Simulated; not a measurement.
# MgAu: what a guessed cell relaxes into, part 3 of 4

The task: take a trial cell of MgAu to zero force and stress.

DFT PBE, scalar-relativistic, plane waves, PAW. Earlier steps stand in the parts before.

## Step 4: Relaxation on the finer mesh

The end of the coarse run is the new start.

File input.yaml:

```yaml
crystal:
  lattice:
    - [3.185400862, 0.0, 0.0]
    - [0.0, 3.185400862, 0.0]
    - [0.0, 0.0, 27.0735392]
  atoms:
    - { symbol: Mg, position: [0.5, 0.5, 0.3223413612] }
    - { symbol: Au, position: [0.0, 0.0, 0.2686415864] }
  periodic: [true, true, false]
basis:
  ecutwfc: 420
kpoints:
  mp_grid: { grid: [18, 18, 1] }
hamiltonian:
  xc: pbe
scf:
  occupations: { method: gaussian, width: 0.1 }
output:
  forces: true
  stress: true
  eigenvalues: true
  write_density: true
  write_potential: true
  elf: true
  volumetric_format: npy
relax:
  adjacent_minimum: "off"
  f_tol: 0.01
  max_steps: 80
  cell: { stress_2d_tol: 0.02 }
```

Launch:

```
dft run input.yaml --threads 1 --pin off --max-ram 2048MiB --backend cpu --events-out ev --progress --plain --runs-dir out
```

The log of the run:

```text
Warning: RAYON_NUM_THREADS=1 ignored (pool sized by the plan → 1); use --threads N
Engine: dft, aarch64-unknown-linux-gnu
Pseudopotentials: kind: paw
Pseudopotential: Mg, paw, valence charge 10, recommended cutoff 420 eV (normal), Mg.paw
Pseudopotential: Au, paw, valence charge 19, recommended cutoff 420 eV (normal), Au.paw
Functional definition: PBE
  parameter kappa = 0.804
  parameter beta = 0.06672455060314922
  exchange = pbe_x(kappa = kappa, mu = beta*pi^2/3)
  correlation = pbe_c(beta = beta)
Crystal: 2 atoms, lattice volume = 274.709 Å³
Basis set: ecut = 420 eV, 5395 PW (Γ), exchange–correlation on 48×48×384 points (8 copies of the dense FFT grid, shifted against one another)
Bands: 19, of which v1, the nominal top of the filled ones, is band 15 counted from 1 (14 counted from 0)
Symmetry: 8 space group operations
Space group: P4mm (ITA 99), of the structure as read, at distance tolerance 6.5e-5 Å
k-points: 55 of 324
Non-local potential: Mg, projectors of the file, l = 0: 3, l = 1: 2, l = 2: 1
Non-local potential: Au, projectors of the file, l = 0: 3, l = 1: 2, l = 2: 2, l = 3: 1
PAW form: soft (Blöchl's): semilocal exchange-correlation on the pseudo side does not see the compensation charge
PAW one-centre angular grid: Mg, 110 points (default); XC on 64 Gauss nodes
PAW one-centre angular grid: Au, 590 points (default); XC on 64 Gauss nodes
Initial density: superposition of atomic densities (neutral atoms: chi_scale 0, normalization atom), corrected by the library's trained network
Initial wavefunctions: pseudopotential atomic-orbital guess
Functional: x = pbe(κ = 0.804, μ = 0.2195149727645171), c = pbe(β = 0.06672455060314922)
SCF iter   1: F=—  HF=-15072.949093 eV  |F-HF|=—  |Δ(HF+E_count)|=         —  Δρ=1.06e-3  dr2=3.12e-2  ethr=1.77e-3  ⟨swp⟩=13.0  Hψ=8284  notcnv=0
preconditioner: auto → LDOS  [insulator: Δε(μ)=0.140 eV  Ē_g=7.723 eV  σ=0.100 eV  W_gap=0.61  n_scr=16 (ndim 8)  ℏωp=8.1 eV  f_vac=0.782  D(μ)=0.64/eV (n_scr^D=4)  ε∞_Penn≈2.1  β→1.0]
SCF iter   2: F=—  HF=-15072.951628 eV  |F-HF|=—  |Δ(HF+E_count)|=   2.53e-3  Δρ=1.02e-3  dr2=1.24e-2  ethr=1.08e-4  ⟨swp⟩=3.3  Hψ=2695  notcnv=0  defer=13
SCF iter   3: F=—  HF=-15072.949847 eV  |F-HF|=—  |Δ(HF+E_count)|=   1.78e-3  Δρ=2.50e-4  dr2=4.73e-4  ethr=4.26e-5  ⟨swp⟩=2.7  Hψ=1750  notcnv=0  defer=13
SCF iter   4: F=—  HF=-15072.949811 eV  |F-HF|=—  |Δ(HF+E_count)|=   3.53e-5  Δρ=7.12e-5  dr2=1.51e-5  ethr=1.63e-6  ⟨swp⟩=3.3  Hψ=1939  notcnv=0  defer=13
SCF iter   5: F=—  HF=-15072.949872 eV  |F-HF|=—  |Δ(HF+E_count)|=   6.08e-5  Δρ=4.43e-5  dr2=6.70e-6  ethr=5.19e-8  ⟨swp⟩=3.7  Hψ=2311  notcnv=0  defer=12
SCF iter   6: F=—  HF=-15072.949873 eV  |F-HF|=—  |Δ(HF+E_count)|=   4.46e-7  Δρ=9.27e-6  dr2=5.02e-7  ethr=2.31e-8  ⟨swp⟩=2.7  Hψ=1638  notcnv=0  defer=12
SCF iter   7: F=-15072.949873 eV  HF=-15072.949873 eV  |F-HF|=7.75e-9  |Δ(HF+E_count)|=   6.93e-7  Δρ=3.06e-6  dr2=6.76e-8  ethr=3.45e-10  ⟨swp⟩=23.0  Hψ=11099  notcnv=0
SCF 1 converged in 7 iterations: F = -15072.949873 eV  dr2 = 6.76e-8
relax step   1: F+E_penalty+E_count = -15072.94987337 eV  Δ(F+E_penalty+E_count) = +0.000e0 eV  max|allowed force component| = 3.735e-2 eV/Å  Δτ_max = 0.0000 Å  P = -0.166 N/m  Ω = 274.709 Å³  fix = [c, alpha, beta]  reactions: c +0.000 N/m  (7 SCF iters, dr2 threshold 1.00e-7 eV, accepted)
Crystal: 2 atoms, lattice volume = 273.079 Å³
Initial density: handed on by an earlier stage of this run
Initial wavefunctions: those handed on with the density
iter 1 solved again at ethr=1.01e-6 eV; its pass at ethr=3.10e-3 eV (dr2=2.93e-4 eV) is discarded
SCF iter   1: F=—  HF=-15072.951038 eV  |F-HF|=—  |Δ(HF+E_count)|=         —  Δρ=2.52e-4  dr2=2.67e-4  ethr=1.01e-6  ⟨swp⟩=4.1  Hψ=7923  notcnv=0
preconditioner: auto → LDOS  [metal: Δε(μ)=0.063 eV  Ē_g=7.677 eV  σ=0.100 eV  W_gap=0.32  n_scr=16 (ndim 8)  ℏωp=8.1 eV  f_vac=0.779  D(μ)=0.77/eV (n_scr^D=6)  β→1.0]
SCF iter   2: F=—  HF=-15072.951073 eV  |F-HF|=—  |Δ(HF+E_count)|=   3.49e-5  Δρ=2.01e-4  dr2=3.88e-4  ethr=9.22e-7  ⟨swp⟩=3.2  Hψ=2276  notcnv=0
SCF iter   3: F=—  HF=-15072.951000 eV  |F-HF|=—  |Δ(HF+E_count)|=   7.26e-5  Δρ=2.88e-5  dr2=1.45e-6  ethr=9.22e-7  ⟨swp⟩=2.5  Hψ=1637  notcnv=0
SCF iter   4: F=—  HF=-15072.951052 eV  |F-HF|=—  |Δ(HF+E_count)|=   5.22e-5  Δρ=9.81e-6  dr2=3.91e-7  ethr=4.99e-9  ⟨swp⟩=3.8  Hψ=2353  notcnv=0
iter 5 did not close the SCF: its close was put off until two iterations running show no level that it waits for move by more than its bar (scf_convergence_deferred on its scf_iter line)
SCF iter   5: F=-15072.951052 eV  HF=-15072.951052 eV  |F-HF|=4.72e-8  |Δ(HF+E_count)|=   1.63e-9  Δρ=3.58e-6  dr2=4.04e-8  ethr=3.01e-10  ⟨swp⟩=16.8  Hψ=11599  notcnv=0
SCF iter   6: F=-15072.951052 eV  HF=-15072.951052 eV  |F-HF|=4.48e-9  |Δ(HF+E_count)|=   6.19e-8  Δρ=8.02e-7  dr2=2.30e-9  ethr=1.39e-10  ⟨swp⟩=12.4  Hψ=8546  notcnv=0
SCF 2 converged in 6 iterations: F = -15072.951052 eV  dr2 = 2.30e-9
relax step   2: F+E_penalty+E_count = -15072.95105241 eV  Δ(F+E_penalty+E_count) = -1.179e-3 eV  max|allowed force component| = 1.756e-2 eV/Å  Δτ_max = 0.0090 Å  P = -0.185 N/m  Ω = 273.079 Å³  energy of the carried Pulay correction = +3.990e-5 eV  fix = [c, alpha, beta]  reactions: c -0.000 N/m  (6 SCF iters, dr2 threshold 8.72e-8 eV, accepted)
Crystal: 2 atoms, lattice volume = 265.047 Å³
Basis set: ecut = 420 eV, 5243 PW (Γ), exchange–correlation on 48×48×384 points (8 copies of the dense FFT grid, shifted against one another)
iter 1 solved again at ethr=3.30e-5 eV; its pass at ethr=3.10e-3 eV (dr2=9.58e-3 eV) is discarded
SCF iter   1: F=—  HF=-15072.956418 eV  |F-HF|=—  |Δ(HF+E_count)|=         —  Δρ=1.12e-3  dr2=9.90e-3  ethr=3.30e-5  ⟨swp⟩=2.8  Hψ=8493  notcnv=0
preconditioner: auto → LDOS  [metal: Δε(μ)=0.061 eV  Ē_g=7.695 eV  σ=0.100 eV  W_gap=0.33  n_scr=16 (ndim 8)  ℏωp=8.2 eV  f_vac=0.777  D(μ)=1.00/eV (n_scr^D=6)  β→1.0]
SCF iter   2: F=—  HF=-15072.956177 eV  |F-HF|=—  |Δ(HF+E_count)|=   2.41e-4  Δρ=6.71e-4  dr2=3.88e-3  ethr=3.30e-5  ⟨swp⟩=2.1  Hψ=1546  notcnv=0
SCF iter   3: F=—  HF=-15072.955454 eV  |F-HF|=—  |Δ(HF+E_count)|=   7.22e-4  Δρ=1.85e-4  dr2=3.04e-4  ethr=1.34e-5  ⟨swp⟩=2.2  Hψ=1552  notcnv=0
SCF iter   4: F=—  HF=-15072.955451 eV  |F-HF|=—  |Δ(HF+E_count)|=   2.90e-6  Δρ=5.71e-5  dr2=1.83e-5  ethr=1.05e-6  ⟨swp⟩=3.0  Hψ=1875  notcnv=0
SCF iter   5: F=—  HF=-15072.955521 eV  |F-HF|=—  |Δ(HF+E_count)|=   6.92e-5  Δρ=2.70e-5  dr2=1.91e-6  ethr=6.31e-8  ⟨swp⟩=2.9  Hψ=1805  notcnv=0
iter 6 did not close the SCF: its close was put off until two iterations running show no level that it waits for move by more than its bar (scf_convergence_deferred on its scf_iter line)
SCF iter   6: F=-15072.955521 eV  HF=-15072.955521 eV  |F-HF|=9.27e-8  |Δ(HF+E_count)|=   1.59e-7  Δρ=3.78e-6  dr2=4.79e-8  ethr=2.25e-10  ⟨swp⟩=18.4  Hψ=12467  notcnv=0
iter 7 did not close the SCF: its close was put off until two iterations running show no level that it waits for move by more than its bar (scf_convergence_deferred on its scf_iter line)
SCF iter   7: F=-15072.955521 eV  HF=-15072.955521 eV  |F-HF|=1.71e-8  |Δ(HF+E_count)|=   9.06e-8  Δρ=1.14e-6  dr2=5.06e-9  ethr=1.65e-10  ⟨swp⟩=12.2  Hψ=8294  notcnv=0
SCF iter   8: F=-15072.955521 eV  HF=-15072.955521 eV  |F-HF|=1.39e-9  |Δ(HF+E_count)|=   1.68e-8  Δρ=3.14e-7  dr2=5.19e-10  ethr=1.75e-11  ⟨swp⟩=10.8  Hψ=7695  notcnv=0
SCF 3 converged in 8 iterations: F = -15072.955521 eV  dr2 = 5.19e-10
relax step   3: F+E_penalty+E_count = -15072.95552097 eV  Δ(F+E_penalty+E_count) = -4.469e-3 eV  max|allowed force component| = 3.042e-2 eV/Å  Δτ_max = 0.0342 Å  P = -0.144 N/m  Ω = 265.047 Å³  energy of the carried Pulay correction = +2.401e-4 eV  fix = [c, alpha, beta]  reactions: c -0.000 N/m  (8 SCF iters, dr2 threshold 6.52e-8 eV, accepted)
[... 12 lines left out ...]
relax step   4: F+E_penalty+E_count = -15072.96079492 eV  Δ(F+E_penalty+E_count) = -5.274e-3 eV  max|allowed force component| = 2.901e-2 eV/Å  Δτ_max = 0.0361 Å  P = -0.097 N/m  Ω = 256.968 Å³  energy of the carried Pulay correction = +4.475e-4 eV  fix = [c, alpha, beta]  reactions: c -0.000 N/m  (7 SCF iters, dr2 threshold 5.79e-8 eV, accepted)
[... 16 lines left out ...]
relax step   5: F+E_penalty+E_count = -15072.93628557 eV  Δ(F+E_penalty+E_count) = +2.451e-2 eV  max|allowed force component| = 6.482e-2 eV/Å  Δτ_max = 0.1207 Å  P = +0.686 N/m  Ω = 231.711 Å³  energy of the carried Pulay correction = +1.139e-3 eV  fix = [c, alpha, beta]  (10 SCF iters, dr2 threshold 5.26e-8 eV, rejected (line search))
[... 19 lines left out ...]
relax step   6: F+E_penalty+E_count = -15072.96015806 eV  Δ(F+E_penalty+E_count) = +6.369e-4 eV  max|allowed force component| = 1.036e-1 eV/Å  Δτ_max = 0.0389 Å  P = -0.248 N/m  Ω = 251.501 Å³  energy of the carried Pulay correction = +5.915e-4 eV  fix = [c, alpha, beta]  (12 SCF iters, rejected (line search))
[... 14 lines left out ...]
relax step   7: F+E_penalty+E_count = -15072.96177602 eV  Δ(F+E_penalty+E_count) = -9.811e-4 eV  max|allowed force component| = 6.851e-4 eV/Å  Δτ_max = 0.0136 Å  P = -0.057 N/m  Ω = 254.261 Å³  energy of the carried Pulay correction = +5.184e-4 eV  fix = [c, alpha, beta]  reactions: c -0.000 N/m  (9 SCF iters, accepted)
[... 13 lines left out ...]
relax step   8: F+E_penalty+E_count = -15072.96188420 eV  Δ(F+E_penalty+E_count) = -1.082e-4 eV  max|allowed force component| = 7.596e-4 eV/Å  Δτ_max = 0.0045 Å  P = +0.002 N/m  Ω = 253.039 Å³  energy of the carried Pulay correction = +5.507e-4 eV  fix = [c, alpha, beta]  reactions: c +0.000 N/m  (7 SCF iters, dr2 threshold 6.10e-9 eV, accepted)
Initial wavefunctions: pseudopotential atomic-orbital guess (no wavefunctions were taken with the density)
iter 1 solved again at ethr=4.53e-6 eV; its pass at ethr=3.10e-3 eV (dr2=1.31e-3 eV) is discarded
SCF iter   1: F=—  HF=-15072.961228 eV  |F-HF|=—  |Δ(HF+E_count)|=         —  Δρ=6.12e-5  dr2=1.52e-6  ethr=4.53e-6  ⟨swp⟩=4.9  Hψ=11928  notcnv=0
eigensolver tolerance schedule: the retry pair's looser diagonalisation over-reported the residual by 860.29 of it (diagonalisation noise at an unbounded share of the residual, at the tolerance the schedule requests for it); recorded, not acted on — ethr = c·dr2/N_el stays at c = 1.0e-1
preconditioner: auto → LDOS  [metal: Δε(μ)=0.091 eV  Ē_g=7.803 eV  σ=0.100 eV  W_gap=0.48  n_scr=16 (ndim 8)  ℏωp=8.4 eV  f_vac=0.774  D(μ)=0.53/eV (n_scr^D=4)  β→1.0]
SCF iter   2: F=—  HF=-15072.961301 eV  |F-HF|=—  |Δ(HF+E_count)|=   7.28e-5  Δρ=1.36e-5  dr2=3.14e-7  ethr=5.26e-9  ⟨swp⟩=4.3  Hψ=2698  notcnv=0
SCF iter   3: F=—  HF=-15072.961301 eV  |F-HF|=—  |Δ(HF+E_count)|=   8.58e-8  Δρ=7.76e-6  dr2=2.26e-7  ethr=1.08e-9  ⟨swp⟩=3.2  Hψ=2329  notcnv=0
SCF iter   4: F=—  HF=-15072.961301 eV  |F-HF|=—  |Δ(HF+E_count)|=   2.71e-8  Δρ=2.19e-6  dr2=1.33e-8  ethr=7.78e-10  ⟨swp⟩=3.1  Hψ=1731  notcnv=0
SCF iter   5: F=—  HF=-15072.961301 eV  |F-HF|=—  |Δ(HF+E_count)|=   2.67e-9  Δρ=5.56e-7  dr2=2.60e-9  ethr=4.58e-11  ⟨swp⟩=3.7  Hψ=2333  notcnv=0
SCF iter   6: F=—  HF=-15072.961301 eV  |F-HF|=—  |Δ(HF+E_count)|=  5.46e-11  Δρ=1.94e-7  dr2=1.18e-10  ethr=8.98e-12  ⟨swp⟩=2.8  Hψ=1666  notcnv=0
SCF iter   7: F=—  HF=-15072.961301 eV  |F-HF|=—  |Δ(HF+E_count)|=  1.06e-10  Δρ=2.46e-8  dr2=3.45e-12  ethr=1.00e-12  ⟨swp⟩=3.2  Hψ=1918  notcnv=0
SCF iter   8: F=-15072.961301 eV  HF=-15072.961301 eV  |F-HF|=2.73e-11  |Δ(HF+E_count)|=  1.64e-10  Δρ=6.20e-9  dr2=7.17e-14  ethr=1.00e-12  ⟨swp⟩=13.5  Hψ=7166  notcnv=0
SCF 9 converged in 8 iterations: F = -15072.961301 eV  dr2 = 7.17e-14
relax step   9: F+E_penalty+E_count = -15072.96130117 eV  Δ(F+E_penalty+E_count) = +5.830e-4 eV  max|allowed force component| = 7.197e-4 eV/Å  Δτ_max = 0.0000 Å  P = +0.003 N/m  Ω = 253.039 Å³  fix = [c, alpha, beta]  reactions: c +0.000 N/m  stress off target by 2.75e-3 N/m on what of the cell is left free  SCF on the basis re-selected at this cell (its energy is not comparable with the rows above)  (8 SCF iters)
basis re-selected at this cell: Δ(F+E_penalty+E_count) = +5.830e-4 eV, ΔP = +0.000 N/m vs the last step (what re-selecting the basis moved, of the pressure what is left beyond the Pulay correction that the steps carried, after the strain that the cell walked since its last selection, with what the two solves' SCF thresholds leave and, on support functions, any second-order correction that the steps lacked; it is no measure of the basis error at this ecutwfc). This SCF's stress stands 2.75e-3 N/m from its target on what of the cell is left free (relax.cell.stress_2d_tol is 2.00e-2 N/m) and its largest allowed force component is 7.20e-4 eV/Å (relax.f_tol is 1.00e-2 eV/Å): within both
SCF converged after 8 iterations
Free energy (F): -15072.961301 eV
Harris-Foulkes:  -15072.961301 eV  (|F-HF|=2.73e-11)
Internal energy: -15072.958652 eV  (E = F + TS)
E sigma→0 (E₀):  -15072.959977 eV
Entropy (-TS):   -0.002649 eV (-1.324 meV/atom)
Fermi energy:    -4.234883 eV
--- Per-component energies (eV) ---
  E_band       = -1135.810523
  E_kinetic    = 680.274134
  E_local      = -50420.213163  (includes V_loc(G=0)·N_el)
  E_nonlocal   = 168.507215
  E_hartree    = 24568.547082
  E_xc         = -256.213694
  E_vxc        = -311.444228  (∫ρ·V_xc dr)
  E_paw        = -9998.984809  (= ΣΔE_a)
  E_vpaw       = -390.030068  (= ΣTr[D̂ρ^β])
  E_aug_tail   = 0.001419  (compensation charges beyond the density's cutoff)
  E_ewald      = 20185.123165
  E_smearing   = -0.002649  (= −TS)
  E_closure    = -0.000000  (closes the sum)
  Σ components = -15072.961301   (vs F -15072.961301, Δ=0.00e0)
--- Forces (eV/Å), atoms counted from 1 ---
  atom   1  Mg     0.00000000     0.00000000    -0.00071970
  atom   2  Au    -0.00000000     0.00000000     0.00071978
  max |Σ_I F_I| component: 8.21e-8 eV/Å
--- 2D stress c σ (N/m, compression-positive) ---
        0.002748       0.000000       0.000000
        0.000000       0.002748       0.000000
        0.000000       0.000000       0.000000
  P = ½ c Tr σ = 0.0027 N/m
--- Band table (eV; the first three rows and the last of 55) ---
  k-point 0: bands = ["-109.7070", "-80.3794", "-61.1437", "-61.1192", "-61.1192", "-47.1417", "-47.1177", "-47.1177", "-11.6850", "-9.6041", "-9.1808", "-7.7645", "-7.7645", "-7.2291", "-6.2247", "-3.1239", "-0.6609 (-0.6845°)", "0.2289", "0.6343"]
  k-point 1: bands = ["-109.7070", "-80.3793", "-61.1436", "-61.1210", "-61.1191", "-47.1416", "-47.1185", "-47.1176", "-11.6279", "-9.5770", "-9.1574", "-7.8149", "-7.7610", "-7.2576", "-6.1733", "-3.0576", "-0.6120 (-0.6355°)", "0.2770", "0.6850"]
  k-point 2: bands = ["-109.7068", "-80.3791", "-61.1432", "-61.1260", "-61.1187", "-47.1414", "-47.1209", "-47.1174", "-11.4615", "-9.5015", "-9.0831", "-7.9458", "-7.7513", "-7.3384", "-6.0283", "-2.8666", "-0.4659 (-0.4890°)", "0.4213", "0.8357"]
  k-point 54: bands = ["-109.7039", "-80.3757", "-61.1717", "-61.1717", "-61.1343", "-47.1424", "-47.1424", "-47.1368", "-9.7588", "-8.9513", "-8.9513", "-7.9211", "-6.4456", "-2.6336", "-2.6336", "-2.2425", "0.5511", "1.1262", "1.1262"]
  ° read free of the cell's end (the report's vacuum.weakly_bound_levels)
--- Relaxed structure (8 steps of the walk, 6 accepted, 1 SCFs on fresh bases) ---
  F+E_penalty+E_count = -15072.96130117 eV   max|allowed force component| = 7.197e-4 eV/Å   (the final SCF, on the basis selected at the relaxed cell)
  cell:  # Å, volume = 253.0389 Å³
    - [3.057180715102516, -4.718639984182067e-34, -1.1982901570363338e-128]
    - [-4.718639984182067e-34, 3.057180715102516, 0.0]
    - [-1.0184575488288212e-127, 0.0, 27.0735392]
  atoms:
    - { symbol: Mg, position: [0.5, 0.5, 0.3259386491957712] }
    - { symbol: Au, position: [1.9012197075987439e-34, 4.118046071574423e-84, 0.26504429840422866] }
```

Wall time 5.5 min (1 thread of Arm Neoverse V1, shared host); peak memory 0.66 GiB.

The steps of the relaxation:

```csv
step,energy from step 1 (eV/cell),largest force component (eV/Å),area (Å²)
1,0.0000,0.0374,10.147
2,-0.0012,0.0176,10.087
3,-0.0056,0.0304,9.790
4,-0.0109,0.0290,9.491
5,0.0136,0.0648,8.559
6,-0.0103,0.1036,9.290
7,-0.0119,0.0007,9.392
8,-0.0120,0.0008,9.346
9,-0.0114,0.0007,9.346
```

Step 1 is the start. The plane-wave basis is chosen anew at step 9, where the geometry repeats and the energy can jump. Not accepted: steps 5, 6.

```csv
,before,after
a (Å),3.185,3.057
b (Å),3.185,3.057
γ (°),90.0,90.0
area (Å²/atom),5.07,4.67
thickness between outermost nuclei (Å),1.45,1.65
shortest distance (Å),2.681,2.719
layer group,p4mm (No. 55),p4mm (No. 55)
```

Density in a lattice plane of the grid's cell (edges 3.06 and 27.07 Å, at 0.000 of the third edge), which holds Au.

Values in e/Å³, 12 rows by 6 columns:
```
0.00 0.00 0.00 0.00 0.00 0.00
0.00 0.00 0.00 0.00 0.00 0.00
0.00 0.00 0.00 0.00 0.00 0.00
0.00 0.00 0.00 0.00 0.00 0.00
0.00 0.00 0.00 0.00 0.00 0.00
0.00 0.00 0.00 0.00 0.00 0.00
0.00 0.00 0.00 0.01 0.00 0.00
0.09 0.10 0.10 0.10 0.10 0.10
9.29 4.61 0.54 0.19 0.54 4.61
0.00 0.00 0.00 0.00 0.00 0.00
0.00 0.00 0.00 0.00 0.00 0.00
0.00 0.00 0.00 0.00 0.00 0.00
```
Columns run along the first of these edges and rows up along the second, over one cell in 6 and 12 even steps from the bottom left corner. Atoms in the plane (fractional): Au at (0.00, 0.27).

ELF in the same plane.

Values, 12 rows by 6 columns:
```
0.00 0.00 0.00 0.00 0.00 0.00
0.00 0.00 0.00 0.00 0.00 0.00
0.00 0.00 0.00 0.00 0.00 0.00
0.00 0.00 0.00 0.00 0.00 0.00
0.00 0.00 0.00 0.00 0.00 0.00
0.00 0.00 0.00 0.00 0.00 0.00
0.11 0.12 0.15 0.17 0.15 0.12
0.35 0.39 0.46 0.47 0.46 0.39
0.61 0.54 0.31 0.22 0.31 0.54
0.03 0.03 0.02 0.01 0.02 0.03
0.00 0.00 0.00 0.00 0.00 0.00
0.00 0.00 0.00 0.00 0.00 0.00
```
Columns run along the first of these edges and rows up along the second, over one cell in 6 and 12 even steps from the bottom left corner. Atoms in the plane (fractional): Au at (0.00, 0.27).

Both are smooth fields of the valence electrons: close to the nuclei they are not physical.

The highest ELF values outside the cores: 0.64 outside the outer layer, 1.8 Å from Mg.

(Continued in part 4 of 4.)
